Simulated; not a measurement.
# H₈NO₂Si₂Y: one molecule under many settings, part 2 of 2

Gaussian basis; the settings change from run to run. Earlier steps stand in the parts before.

**6. PBE0/x2c-TZVPPall**

Options: D3(BJ) dispersion, the search for lower states set to full.

in.yaml reads:

```yaml
crystal:
  periodic: [false, false, false]
  atoms:
    - {symbol: N, position_ang: [-1.332144, -0.505675, 2.474714]}
    - {symbol: Y, position_ang: [-0.350590, -0.130219, 0.616001]}
    - {symbol: O, position_ang: [0.489392, -1.732211, -0.368413]}
    - {symbol: Si, position_ang: [1.177132, -2.955371, -1.184521]}
    - {symbol: O, position_ang: [-0.282057, 1.813893, -0.060022]}
    - {symbol: Si, position_ang: [-0.194188, 3.328116, -0.638569]}
    - {symbol: H, position_ang: [-1.781729, 0.176545, 3.073812]}
    - {symbol: H, position_ang: [-1.439154, -1.401462, 2.935919]}
    - {symbol: H, position_ang: [0.457545, -3.212742, -2.465023]}
    - {symbol: H, position_ang: [2.599494, -2.647929, -1.510500]}
    - {symbol: H, position_ang: [1.154131, -4.214382, -0.385787]}
    - {symbol: H, position_ang: [-1.434420, 3.683566, -1.386450]}
    - {symbol: H, position_ang: [-0.024771, 4.314230, 0.467079]}
    - {symbol: H, position_ang: [0.961370, 3.483641, -1.568260]}
basis:
  gaussian: {orbitals: x2c-TZVPPall}
hamiltonian: {xc: {name: PBE0}, dispersion: d3bj}
scf: {lower_state_search: full}
output: {forces: true}
```

Started as:

```sh
> dft run in.yaml --threads 2 --pin off --events-out ev --progress --plain --max-ram 22528MiB --backend cuda --devices 0, --max-vram 18GiB
```

The program printed, shortened:

```text
Functional definition: PBE0
  name "PBE0"
  cite "Adamo & Barone, J. Chem. Phys. 110, 6158 (1999) doi:10.1063/1.478522"
  cite "Perdew, Burke & Ernzerhof, Phys. Rev. Lett. 77, 3865 (1996) doi:10.1103/PhysRevLett.77.3865"
  parent pbe
[...]
2168 factors; their error is unknown
[...]
mean field -113606.78902240 eV, -4174.9724911257 hartree, gradient 1.9e-5 eV, S^2 0.000000; 3 other end points of the search recorded, 0 dependent functions left out
[...]
reference -113606.78908511 eV, -4174.9724934305 hartree; 49, 49 occupied and 319, 319 virtual orbitals, 2168 factors
Total energy: -113607.04182718 eV, -4174.9817815302 hartree
Relativity: scalar
Atom 0 at    -1.332144    -0.505675     2.474714 Å, force     0.015008     0.004270    -0.028492 eV/Å
Atom 1 at    -0.350590    -0.130219     0.616001 Å, force     0.022178     0.007940    -0.036672 eV/Å
[...]
Atom 4 at    -0.282057     1.813893    -0.060022 Å, force    -0.001808    -0.072096     0.022557 eV/Å
Atom 5 at    -0.194188     3.328116    -0.638569 Å, force     0.005923    -0.006765    -0.001451 eV/Å
Atom 6 at    -1.781729     0.176545     3.073812 Å, force     0.009190    -0.030810    -0.007437 eV/Å
Atom 7 at    -1.439154    -1.401462     2.935919 Å, force    -0.003963     0.034412    -0.003392 eV/Å
Atom 8 at     0.457545    -3.212742    -2.465023 Å, force     0.009157     0.003164     0.016389 eV/Å
Atom 9 at     2.599494    -2.647929    -1.510500 Å, force    -0.019264    -0.004263     0.003558 eV/Å
Atom 10 at     1.154131    -4.214382    -0.385787 Å, force    -0.000579     0.016219    -0.011488 eV/Å
Atom 11 at    -1.434420     3.683566    -1.386450 Å, force     0.015840    -0.003677     0.012213 eV/Å
Atom 12 at    -0.024771     4.314230     0.467079 Å, force    -0.006181    -0.012286    -0.014811 eV/Å
Atom 13 at     0.961370     3.483641    -1.568260 Å, force    -0.015543    -0.001895     0.011578 eV/Å
Dipole moment:    -0.181855    -0.066699     0.312678 e Å
```

It took 14 s on 1 × H100 (card shared with other runs) with 2 threads of AMD EPYC 7R13, shared host; peak host memory 1.1 GiB.

Largest force 0.077 eV/Å, dipole 1.77 D.

**7. B97/def2-TZVP**

This run has unrestricted orbitals, a point charge of 2.00 e beside it.

Edit in.yaml of step 6 so:

```diff
@@ -18,5 +18,4 @@
 basis:
-  gaussian: {orbitals: x2c-TZVPPall}
-hamiltonian: {xc: {name: PBE0}, dispersion: d3bj}
-scf: {lower_state_search: full}
-output: {forces: true}
+  gaussian: {orbitals: def2-TZVP, point_charges: [{charge: 2.00, position_ang: [7.257, -0.575, -0.757]}]}
+magnetization: {spin_polarized: true, initial_magnetization: 0}
+hamiltonian: {xc: {name: B97}}
```

Started as:

```sh
> dft run in.yaml --threads 2 --pin off --events-out ev --progress --plain --max-ram 22528MiB --backend cpu
```

The program printed, shortened:

```text
Functional definition: B97
  name "B97"
  cite "Becke, J. Chem. Phys. 107, 8554 (1997) doi:10.1063/1.475007"
[...]
      + integral(e_c_pw_opposite_spin*poly(b97_u_opposite, cos0, cos1, cos2))
1698 factors; their error is unknown
[...]
mean field -22518.33248426 eV, -827.5334553227 hartree, gradient 4.9e-5 eV, S^2 0.000000; 0 other end points of the search recorded, 0 dependent functions left out
reference -22518.33253495 eV, -827.5334571855 hartree; 35, 35 occupied and 220, 220 virtual orbitals, 1698 factors
Total energy: -22518.33253495 eV, -827.5334571855 hartree
```

Run time: 23 s. Hardware: 2 threads of AMD EPYC 7R13, shared host; peak memory 1.3 GiB.

⟨S²⟩ 0.000.

**8. wB97X/cc-pVTZ-DK**

Options: the search for lower states set to full.

Edit in.yaml of step 7 so:

```diff
@@ -18,4 +18,5 @@
 basis:
-  gaussian: {orbitals: def2-TZVP, point_charges: [{charge: 2.00, position_ang: [7.257, -0.575, -0.757]}]}
-magnetization: {spin_polarized: true, initial_magnetization: 0}
-hamiltonian: {xc: {name: B97}}
+  gaussian: {orbitals: cc-pVTZ-DK}
+hamiltonian: {xc: {name: wB97X}}
+scf: {lower_state_search: full}
+output: {forces: true}
```

Started as:

```sh
> dft run in.yaml --threads 2 --pin off --events-out ev --progress --plain --max-ram 22528MiB --backend cuda --devices 0, --max-vram 18GiB
```

The program printed, shortened:

```text
Functional definition: wB97X
  name "wB97X"
  cite "Chai & Head-Gordon, J. Chem. Phys. 128, 084106 (2008) doi:10.1063/1.2834918"
  cite "Becke, J. Chem. Phys. 107, 8554 (1997) doi:10.1063/1.475007"
[...]
  # The coefficients of nought are those of the uniform gas.
[...]
      + exact_x_lr(omega)
[...]
      + integral(e_c_pw_opposite_spin*poly(b97_u_opposite, 1, cos1, cos2, cos3, cos4))
2188 factors; their error is unknown
472 factors; integrals over basis functions are off by at most 2.0e-5 eV
[...]
mean field -113627.07486290 eV, -4175.7179820141 hartree, gradient 8.6e-5 eV, S^2 0.000000; 3 other end points of the search recorded, 0 dependent functions left out
[...]
reference -113627.07479474 eV, -4175.7179795090 hartree; 49, 49 occupied and 298, 298 virtual orbitals, 2188 factors
Total energy: -113627.07479474 eV, -4175.7179795090 hartree
Relativity: scalar
[...]
Atom 4 at    -0.282057     1.813893    -0.060022 Å, force    -0.007246    -0.162597     0.060425 eV/Å
Atom 5 at    -0.194188     3.328116    -0.638569 Å, force     0.019280     0.345207    -0.129165 eV/Å
Atom 6 at    -1.781729     0.176545     3.073812 Å, force     0.018336    -0.058060    -0.014966 eV/Å
Atom 7 at    -1.439154    -1.401462     2.935919 Å, force    -0.007270     0.063855    -0.006202 eV/Å
Atom 8 at     0.457545    -3.212742    -2.465023 Å, force     0.018917     0.007237     0.033921 eV/Å
Atom 9 at     2.599494    -2.647929    -1.510500 Å, force    -0.039113    -0.007442     0.008641 eV/Å
Atom 10 at     1.154131    -4.214382    -0.385787 Å, force    -0.000402     0.034922    -0.022536 eV/Å
Atom 11 at    -1.434420     3.683566    -1.386450 Å, force     0.033348    -0.008410     0.021797 eV/Å
Atom 12 at    -0.024771     4.314230     0.467079 Å, force    -0.007835    -0.026746    -0.030527 eV/Å
Atom 13 at     0.961370     3.483641    -1.568260 Å, force    -0.031071    -0.006194     0.025126 eV/Å
Dipole moment:    -0.172269    -0.063427     0.295967 e Å
```

Wall time 19 s (1 × H100 (card shared with other runs) with 2 threads of AMD EPYC 7R13, shared host); peak host memory 1.2 GiB.

Largest force 0.370 eV/Å, dipole 1.67 D.

**9. r2SCAN/x2c-TZVPPall**

This run has unrestricted orbitals.

Edit in.yaml of step 8 so:

```diff
@@ -18,5 +18,5 @@
 basis:
-  gaussian: {orbitals: cc-pVTZ-DK}
-hamiltonian: {xc: {name: wB97X}}
-scf: {lower_state_search: full}
+  gaussian: {orbitals: x2c-TZVPPall}
+magnetization: {spin_polarized: true, initial_magnetization: 0}
+hamiltonian: {xc: {name: r2SCAN}}
 output: {forces: true}
```

Launched as before.

The program printed, shortened:

```text
Functional definition: r2SCAN
  name "r2SCAN"
  cite "Furness, Kaplan, Ning, Perdew & Sun, J. Phys. Chem. Lett. 11, 8208 (2020) doi:10.1021/acs.jpclett.0c02405"
  cite "Furness, Kaplan, Ning, Perdew & Sun, J. Phys. Chem. Lett. 11, 9248 (2020) doi:10.1021/acs.jpclett.0c03077"
  parent r2scan
[...]
2043 factors; their error is unknown
[...]
mean field -113623.74626986 eV, -4175.5956584761 hartree, gradient 3.7e-5 eV, S^2 0.000000; 0 other end points of the search recorded, 0 dependent functions left out
[...]
reference -113623.74631354 eV, -4175.5956600812 hartree; 49, 49 occupied and 319, 319 virtual orbitals, 2043 factors
Total energy: -113623.74631354 eV, -4175.5956600812 hartree
Relativity: scalar
Atom 0 at    -1.332144    -0.505675     2.474714 Å, force     0.007140     0.001245    -0.013251 eV/Å
[...]
Atom 4 at    -0.282057     1.813893    -0.060022 Å, force    -0.006267     0.009753     0.005528 eV/Å
Atom 5 at    -0.194188     3.328116    -0.638569 Å, force     0.012952     0.096092    -0.041024 eV/Å
Atom 6 at    -1.781729     0.176545     3.073812 Å, force    -0.026436    -0.004931     0.048505 eV/Å
Atom 7 at    -1.439154    -1.401462     2.935919 Å, force    -0.023667    -0.012756     0.046218 eV/Å
Atom 8 at     0.457545    -3.212742    -2.465023 Å, force     0.023906     0.002050     0.034531 eV/Å
Atom 9 at     2.599494    -2.647929    -1.510500 Å, force    -0.039948    -0.015194     0.005590 eV/Å
Atom 10 at     1.154131    -4.214382    -0.385787 Å, force     0.002943     0.031240    -0.028371 eV/Å
Atom 11 at    -1.434420     3.683566    -1.386450 Å, force     0.036736    -0.003487     0.022565 eV/Å
Atom 12 at    -0.024771     4.314230     0.467079 Å, force    -0.008671    -0.021908    -0.035634 eV/Å
Atom 13 at     0.961370     3.483641    -1.568260 Å, force    -0.034374     0.003212     0.024346 eV/Å
Dipole moment:    -0.188813    -0.069195     0.325120 e Å
```

Run time: 9.5 s. Hardware: 1 × H100 (card shared with other runs) with 2 threads of AMD EPYC 7R13, shared host; peak host memory 1.1 GiB.

Largest force 0.106 eV/Å, dipole 1.84 D, ⟨S²⟩ 0.000.

**10. B3LYP5/def2-SVP**

Options: multiplicity 3, finite nuclei, relativity set to none.

Edit in.yaml of step 9 so:

```diff
@@ -18,5 +18,4 @@
 basis:
-  gaussian: {orbitals: x2c-TZVPPall}
-magnetization: {spin_polarized: true, initial_magnetization: 0}
-hamiltonian: {xc: {name: r2SCAN}}
-output: {forces: true}
+  gaussian: {orbitals: def2-SVP, nuclear_model: gaussian}
+magnetization: {spin_polarized: true, initial_magnetization: 2}
+hamiltonian: {xc: {name: B3LYP5}, pseudopotentials: {relativity: none}}
```

Started as:

```sh
> dft run in.yaml --threads 2 --pin off --events-out ev --progress --plain --max-ram 22528MiB --backend cpu
```

The program printed, shortened:

```text
Functional definition: B3LYP5
  name "B3LYP5"
  cite "Stephens, Devlin, Chabalowski & Frisch, J. Phys. Chem. 98, 11623 (1994) doi:10.1021/j100096a001"
  cite "Becke, Phys. Rev. A 38, 3098 (1988) doi:10.1103/PhysRevA.38.3098"
  cite "Lee, Yang & Parr, Phys. Rev. B 37, 785 (1988) doi:10.1103/PhysRevB.37.785"
  cite "Vosko, Wilk & Nusair, Can. J. Phys. 58, 1200 (1980) doi:10.1139/p80-159"
[...]
1452 factors; integrals over basis functions are off by at most 1.2e-3 eV
[...]
mean field -22500.21964041 eV, -826.8678205883 hartree, gradient 1.1e-5 eV, S^2 2.005099; 10 other end points of the search recorded, 0 dependent functions left out
reference -22500.22004384 eV, -826.8678354140 hartree; 36, 34 occupied and 113, 115 virtual orbitals, 1452 factors
Total energy: -22500.22004384 eV, -826.8678354140 hartree
```

Run time: 23 s. Hardware: 2 threads of AMD EPYC 7R13, shared host.

⟨S²⟩ 2.005.

**11. The runs in one table**

```csv
level,charge,multiplicity,geometry,functions,energy (eV),time
B3LYP5/def2-TZVP,0,1,relaxed,255,-22517.152,9 s
LC-wPBE/def2-SVP,1,2,relaxed,149,-22492.607,8.5 s
revPBE0/cc-pVTZ-DK,0,1,relaxed,347,-113615.746,8 s
r2SCAN50/def2-TZVPP,1,2,relaxed,345,-22506.257,25 s
PBE0/x2c-TZVPPall,0,1,relaxed,368,-113607.042,14 s
B97/def2-TZVP,0,1,"relaxed, point charge",255,-22518.333,23 s
wB97X/cc-pVTZ-DK,0,1,relaxed,347,-113627.075,19 s
r2SCAN/x2c-TZVPPall,0,1,relaxed,368,-113623.746,9.5 s
B3LYP5/def2-SVP,0,3,relaxed,149,-22500.220,23 s
```

**12. What came out**

What follows sums up all 2 parts.

```
                                         quantity                      value
                                             runs                          9
                                         quickest    revPBE0/cc-pVTZ-DK, 8 s
                                          slowest  r2SCAN50/def2-TZVPP, 25 s
spread of total energies, same state and geometry                 91109.9 eV
                  dipole, same state and geometry             1.67 to 1.84 D
```

What this shows: Run time spans a factor of 3, from revPBE0/cc-pVTZ-DK to r2SCAN50/def2-TZVPP. The jobs differ in tasks and options as well as level. Total energies at one charge and spin differ by 91110 eV between levels, so only differences within one level mean anything. Some of these runs are scalar-relativistic and others not, which shifts the totals of all-electron atoms past neon by eV; core potentials, where a basis has them, take the core out of the total altogether. At the PBE0-D4/def2-TZVP geometry and in the same state, runs without warnings or point charges leave forces up to 0.40 eV/Å (revPBE0/cc-pVTZ-DK). At that geometry and state the dipole changes by 10 % between the lowest and highest value.
